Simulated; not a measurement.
**InH2(CF3) (CH₂F₃In): one molecule under many settings**

Aim: run InH2(CF3) (CH₂F₃In) under a spread of inputs, and see what each costs and gives.

Method: the settings change from run to run; program: unnamed code, Gaussian basis.

### Step 1. The relaxed structure

An earlier PBE0-D4/def2-SVP relaxation fixed the geometry. In takes a core potential in def2 sets; no spin-orbit term is included.

7 atoms, charge 0, spin multiplicity 1.

Atoms are counted from 1 here; the program's logs count them from 0.

Bond lengths: In1–H2 1.723 Å, In1–H3 1.723 Å, In1–C4 2.228 Å, C4–F5 1.344 Å, C4–F6 1.349 Å, C4–F7 1.344 Å. Angles: H2–In1–H3 126.8°, H2–In1–C4 116.5°, H3–In1–C4 116.7°, In1–C4–F5 113.2°, In1–C4–F6 110.3°, In1–C4–F7 113.3°, F5–C4–F6 106.6°, F5–C4–F7 106.5°, F6–C4–F7 106.5°.

### Step 2. PBE0-DH/def2-SVP

The input, in.yaml:

```yaml
crystal:
  periodic: [false, false, false]
  atoms:
    - {symbol: In, position_ang: [0.635467, 1.100450, 0.019682]}
    - {symbol: H, position_ang: [2.355257, 0.993947, 0.043529]}
    - {symbol: H, position_ang: [-0.308008, 2.541620, -0.029666]}
    - {symbol: C, position_ang: [-0.480646, -0.827624, 0.007898]}
    - {symbol: F, position_ang: [0.150150, -1.808097, 0.676468]}
    - {symbol: F, position_ang: [-0.641131, -1.266646, -1.257264]}
    - {symbol: F, position_ang: [-1.711078, -0.733659, 0.539363]}
basis:
  gaussian: {orbitals: def2-SVP}
hamiltonian: {xc: {name: PBE0-DH}}
output: {forces: true}
```

Launch:

```sh
$ dft run in.yaml --threads 4 --pin off --events-out ev --progress --plain --max-ram 3916MiB
```

Output:

```text
Functional definition: PBE0-DH
  name "PBE0-DH"
  cite "Brémond & Adamo, J. Chem. Phys. 135, 024106 (2011) doi:10.1063/1.3604569"
  cite "Perdew, Burke & Ernzerhof, Phys. Rev. Lett. 77, 3865 (1996) doi:10.1103/PhysRevLett.77.3865"
  parameter a = 1/2
  parameter c = 1/8
  exchange = (1 - a)*pbe_x + a*exact_x
  correlation = (1 - c)*pbe_c + c*(mp2_os + mp2_ss)
979 factors; integrals over basis functions are off by at most 9.7e-4 eV
mean field evaluation 1: about -14367.4298 eV, gradient 3.5e1 eV
mean field evaluation 2: about -14367.6791 eV, gradient 3.5e1 eV
mean field evaluation 4: about -14369.7330 eV, gradient 2.1e0 eV
mean field evaluation 8: about -14369.7538 eV, gradient 1.7e-1 eV
mean field evaluation 16: about -14369.7539 eV, gradient 1.3e-5 eV
mean field -14369.75391929 eV, -528.0787163651 hartree, gradient 3.6e-6 eV, S^2 0.000000; 0 other end points of the search recorded, 0 dependent functions left out
8 core orbitals not correlated: weight in the atoms' cores, before any rotation towards them, 1.000 or more for the frozen orbitals, at most 0.000 for the correlated occupied ones
reference -14369.75394056 eV, -528.0787171465 hartree; 20, 20 occupied and 64, 64 virtual orbitals, 979 factors
second order -25.61865766 eV of doubles, -0.00000000 eV of singles
the calculation of the forces begins
Total energy: -14372.95627277 eV, -528.1964006846 hartree
Atom 0 at     0.635467     1.100450     0.019682 Å, force     0.004913     0.007825    -0.007736 eV/Å
Atom 1 at     2.355257     0.993947     0.043529 Å, force    -0.096735     0.002326     0.000496 eV/Å
Atom 2 at    -0.308008     2.541620    -0.029666 Å, force     0.050162    -0.082874     0.004396 eV/Å
Atom 3 at    -0.480646    -0.827624     0.007898 Å, force    -0.044284    -0.077897     0.009811 eV/Å
Atom 4 at     0.150150    -1.808097     0.676468 Å, force    -0.175299     0.176647    -0.159353 eV/Å
Atom 5 at    -0.641131    -1.266646    -1.257264 Å, force     0.006973     0.047204     0.278827 eV/Å
Atom 6 at    -1.711078    -0.733659     0.539363 Å, force     0.254269    -0.073230    -0.126441 eV/Å
Dipole moment:     0.257604     0.449382     0.023064 e Å
```

It took 2.5 s on 4 threads of Arm Neoverse V2, shared host.

Largest force 0.296 eV/Å, dipole 2.49 D.

### Step 3. B97/def2-TZVP

Options: atoms shaken by 0.15 Å.

The input, in.yaml:

```yaml
crystal:
  periodic: [false, false, false]
  atoms:
    - {symbol: In, position_ang: [0.683670, 1.043503, 0.134554]}
    - {symbol: H, position_ang: [2.440687, 0.608642, 0.000198]}
    - {symbol: H, position_ang: [-0.222868, 2.732409, 0.000095]}
    - {symbol: C, position_ang: [-0.582095, -0.721664, 0.261429]}
    - {symbol: F, position_ang: [0.248327, -2.047579, 0.538390]}
    - {symbol: F, position_ang: [-0.399053, -1.281992, -1.319008]}
    - {symbol: F, position_ang: [-1.821387, -0.898905, 0.743011]}
basis:
  gaussian: {orbitals: def2-TZVP}
hamiltonian: {xc: {name: B97}}
scf: {omitted_lower_state_checks: [starts]}
output: {forces: true}
```

Launched as before.

Output:

```text
Functional definition: B97
  name "B97"
  cite "Becke, J. Chem. Phys. 107, 8554 (1997) doi:10.1063/1.475007"
  parameter cx = 0.1943
  parameter cx0 = 0.8094
  parameter cx1 = 0.5073
  parameter cx2 = 0.7481
  parameter css0 = 0.1737
  parameter css1 = 2.3487
  parameter css2 = -2.4868
  parameter cos0 = 0.9454
  parameter cos1 = 0.7471
  parameter cos2 = -4.5961
  exchange = spin_sum(e_x_unif_s*poly(b97_u_x, cx0, cx1, cx2)) + cx*exact_x
  correlation = spin_sum(e_c_pw_same_spin*poly(b97_u_same, css0, css1, css2))
      + integral(e_c_pw_opposite_spin*poly(b97_u_opposite, cos0, cos1, cos2))
these checks for a lower state are left out or cut short: starts
1201 factors; their error is unknown
mean field evaluation 1: about -14388.2066 eV, gradient 5.1e1 eV
mean field evaluation 2: about -14359.8745 eV, gradient 1.4e2 eV
mean field evaluation 4: about -14392.2160 eV, gradient 1.1e1 eV
mean field evaluation 8: about -14392.3782 eV, gradient 9.4e-2 eV
mean field evaluation 16: about -14392.4352 eV, gradient 1.4e-4 eV
mean field -14392.43517367 eV, -528.9122370894 hartree, gradient 4.4e-5 eV, S^2 0.000000; 0 other end points of the search recorded, 0 dependent functions left out
the calculation of the forces begins
reference -14392.43520720 eV, -528.9122383217 hartree; 28, 28 occupied and 158, 158 virtual orbitals, 1201 factors
Total energy: -14392.43520720 eV, -528.9122383217 hartree
Atom 0 at     0.683670     1.043503     0.134554 Å, force     0.643801     1.541609    -0.534820 eV/Å
Atom 1 at     2.440687     0.608642     0.000198 Å, force    -1.093145     0.335428     0.163412 eV/Å
Atom 2 at    -0.222868     2.732409     0.000095 Å, force     0.800599    -1.563415     0.169206 eV/Å
Atom 3 at    -0.582095    -0.721664     0.261429 Å, force     1.058260    -6.470566    -2.194709 eV/Å
Atom 4 at     0.248327    -2.047579     0.538390 Å, force    -1.862565     3.279920     1.708607 eV/Å
Atom 5 at    -0.399053    -1.281992    -1.319008 Å, force    -1.668966     2.752043     1.894617 eV/Å
Atom 6 at    -1.821387    -0.898905     0.743011 Å, force     2.122016     0.124981    -1.206314 eV/Å
Dipole moment:     0.145677     0.839686     0.352096 e Å
Checks for a lower state left out: starts
```

Run time: 3.6 s. Hardware: 4 threads of Arm Neoverse V2, shared host.

Largest force 6.914 eV/Å, dipole 4.43 D.

### Step 4. HSE06/def2-SVPD

Options: atoms shaken by 0.08 Å, a grid of angular degree 11, D3(BJ) dispersion, relativity set to none.

The input, in.yaml:

```yaml
crystal:
  periodic: [false, false, false]
  atoms:
    - {symbol: In, position_ang: [0.638596, 1.054477, 0.005030]}
    - {symbol: H, position_ang: [2.270642, 0.915285, -0.038012]}
    - {symbol: H, position_ang: [-0.388158, 2.519227, -0.059366]}
    - {symbol: C, position_ang: [-0.599629, -0.725793, 0.015850]}
    - {symbol: F, position_ang: [0.197964, -1.746886, 0.562328]}
    - {symbol: F, position_ang: [-0.503247, -1.357878, -1.274194]}
    - {symbol: F, position_ang: [-1.672111, -0.874358, 0.571117]}
basis:
  gaussian: {orbitals: def2-SVPD, final_grid: {core_spheres: 5, valence_spheres: 4, degree: 11}}
hamiltonian: {xc: {name: HSE06}, dispersion: d3bj, pseudopotentials: {relativity: none}}
scf: {omitted_lower_state_checks: [starts]}
```

The command is unchanged.

Output:

```text
Functional definition: HSE06
  name "HSE06"
  cite "Heyd, Scuseria & Ernzerhof, J. Chem. Phys. 118, 8207 (2003) doi:10.1063/1.1564060"
  cite "Krukau, Vydrov, Izmaylov & Scuseria, J. Chem. Phys. 125, 224106 (2006) doi:10.1063/1.2404663"
  cite "Heyd & Scuseria, J. Chem. Phys. 120, 7274 (2004) doi:10.1063/1.1668634"
  cite "Ernzerhof & Perdew, J. Chem. Phys. 109, 3313 (1998) doi:10.1063/1.476928"
  cite "Perdew, Burke & Ernzerhof, Phys. Rev. Lett. 77, 3865 (1996) doi:10.1103/PhysRevLett.77.3865"
  parent pbe
  parameter a = 0.25
  parameter omega = 0.11/bohr
  # The whole range is PBE's own exchange, as in plane waves. The composition of these papers is wPBEh.
  exchange = pbe_x - a*pbe_x_sr(omega) + a*exact_x_sr(omega)
  correlation = pbe_c
these checks for a lower state are left out or cut short: starts
1267 factors; their error is unknown
136 factors; integrals over basis functions are off by at most 6.5e-7 eV
mean field evaluation 1: about -14373.3685 eV, gradient 4.0e1 eV
mean field evaluation 2: about -14370.1429 eV, gradient 6.2e1 eV
mean field evaluation 4: about -14375.9372 eV, gradient 2.6e0 eV
mean field evaluation 8: about -14375.9564 eV, gradient 9.0e-2 eV
mean field evaluation 16: about -14376.0683 eV, gradient 5.5e-5 eV
mean field -14376.06832434 eV, -528.3107664705 hartree, gradient 5.5e-5 eV, S^2 0.000000; 0 other end points of the search recorded, 0 dependent functions left out
reference -14376.06840869 eV, -528.3107695703 hartree; 28, 28 occupied and 109, 109 virtual orbitals, 1267 factors
Total energy: -14376.14377102 eV, -528.3135390847 hartree
Checks for a lower state left out: starts
```

It took 0.75 s on 4 threads of Arm Neoverse V2, shared host.

### Step 5. BLYP/def2-mTZVP

Set apart from the defaults: atoms shaken by 0.08 Å, a grid of angular degree 11, D3(BJ) with three-body dispersion, relativity set to none.

The input, in.yaml:

```yaml
crystal:
  periodic: [false, false, false]
  atoms:
    - {symbol: In, position_ang: [0.681422, 1.056764, 0.066406]}
    - {symbol: H, position_ang: [2.362640, 1.145809, -0.002271]}
    - {symbol: H, position_ang: [-0.397307, 2.499029, -0.219453]}
    - {symbol: C, position_ang: [-0.553927, -0.877652, -0.060802]}
    - {symbol: F, position_ang: [0.089249, -1.881994, 0.620651]}
    - {symbol: F, position_ang: [-0.671807, -1.305676, -1.243305]}
    - {symbol: F, position_ang: [-1.742761, -0.677906, 0.559600]}
basis:
  gaussian: {orbitals: def2-mTZVP, final_grid: {core_spheres: 5, valence_spheres: 4, degree: 11}}
hamiltonian: {xc: {name: BLYP}, dispersion: d3bjatm, pseudopotentials: {relativity: none}}
```

Same command.

Output:

```text
Functional definition: BLYP
  name "BLYP"
  cite "Becke, Phys. Rev. A 38, 3098 (1988) doi:10.1103/PhysRevA.38.3098"
  cite "Lee, Yang & Parr, Phys. Rev. B 37, 785 (1988) doi:10.1103/PhysRevB.37.785"
  parameter beta = 0.0042
  parameter a = 0.04918
  parameter b = 0.132
  parameter c = 0.2533
  parameter d = 0.349
  exchange = b88_x(beta = beta)
  correlation = lyp_c(a = a, b = b, c = c, d = d)
1065 factors; their error is unknown
mean field evaluation 1: about -14390.4716 eV, gradient 4.9e1 eV
mean field evaluation 2: about -14383.0558 eV, gradient 8.5e1 eV
mean field evaluation 4: about -14394.3081 eV, gradient 2.5e0 eV
mean field evaluation 8: about -14394.3032 eV, gradient 5.5e-1 eV
mean field evaluation 16: about -14394.3037 eV, gradient 1.6e-4 eV
mean field -14394.30371264 eV, -528.9809046301 hartree, gradient 5.8e-5 eV, S^2 0.000000; 0 other end points of the search recorded, 0 dependent functions left out
reference -14394.30417489 eV, -528.9809216174 hartree; 28, 28 occupied and 90, 90 virtual orbitals, 1065 factors
Total energy: -14394.53448695 eV, -528.9893854294 hartree
```

It took 0.4 s on 4 threads of Arm Neoverse V2, shared host.

### Step 6. All runs side by side

| level | charge | multiplicity | geometry | functions | energy (eV) | time |
| --- | --- | --- | --- | --- | --- | --- |
| PBE0-DH/def2-SVP | 0 | 1 | relaxed | 92 | -14372.956 | 2.5 s |
| B97/def2-TZVP | 0 | 1 | shaken | 186 | -14392.435 | 3.6 s |
| HSE06/def2-SVPD | 0 | 1 | shaken | 137 | -14376.144 | 0.75 s |
| BLYP/def2-mTZVP | 0 | 1 | shaken | 118 | -14394.534 | 0.4 s |

### Step 7. What came out

| quantity | value |
| --- | --- |
| runs | 4 |
| quickest | BLYP/def2-mTZVP, 0.4 s |
| slowest | B97/def2-TZVP, 3.6 s |

What this shows: The runs differ in state or geometry as well as level, so their energies can't be set against each other. B97/def2-TZVP took 9 times as long as BLYP/def2-mTZVP. The jobs differ in tasks and options as well as level. At the PBE0-D4/def2-SVP geometry and in the same state, runs without warnings or point charges leave forces up to 0.30 eV/Å (PBE0-DH/def2-SVP), against 6.9 eV/Å where the atoms were moved.
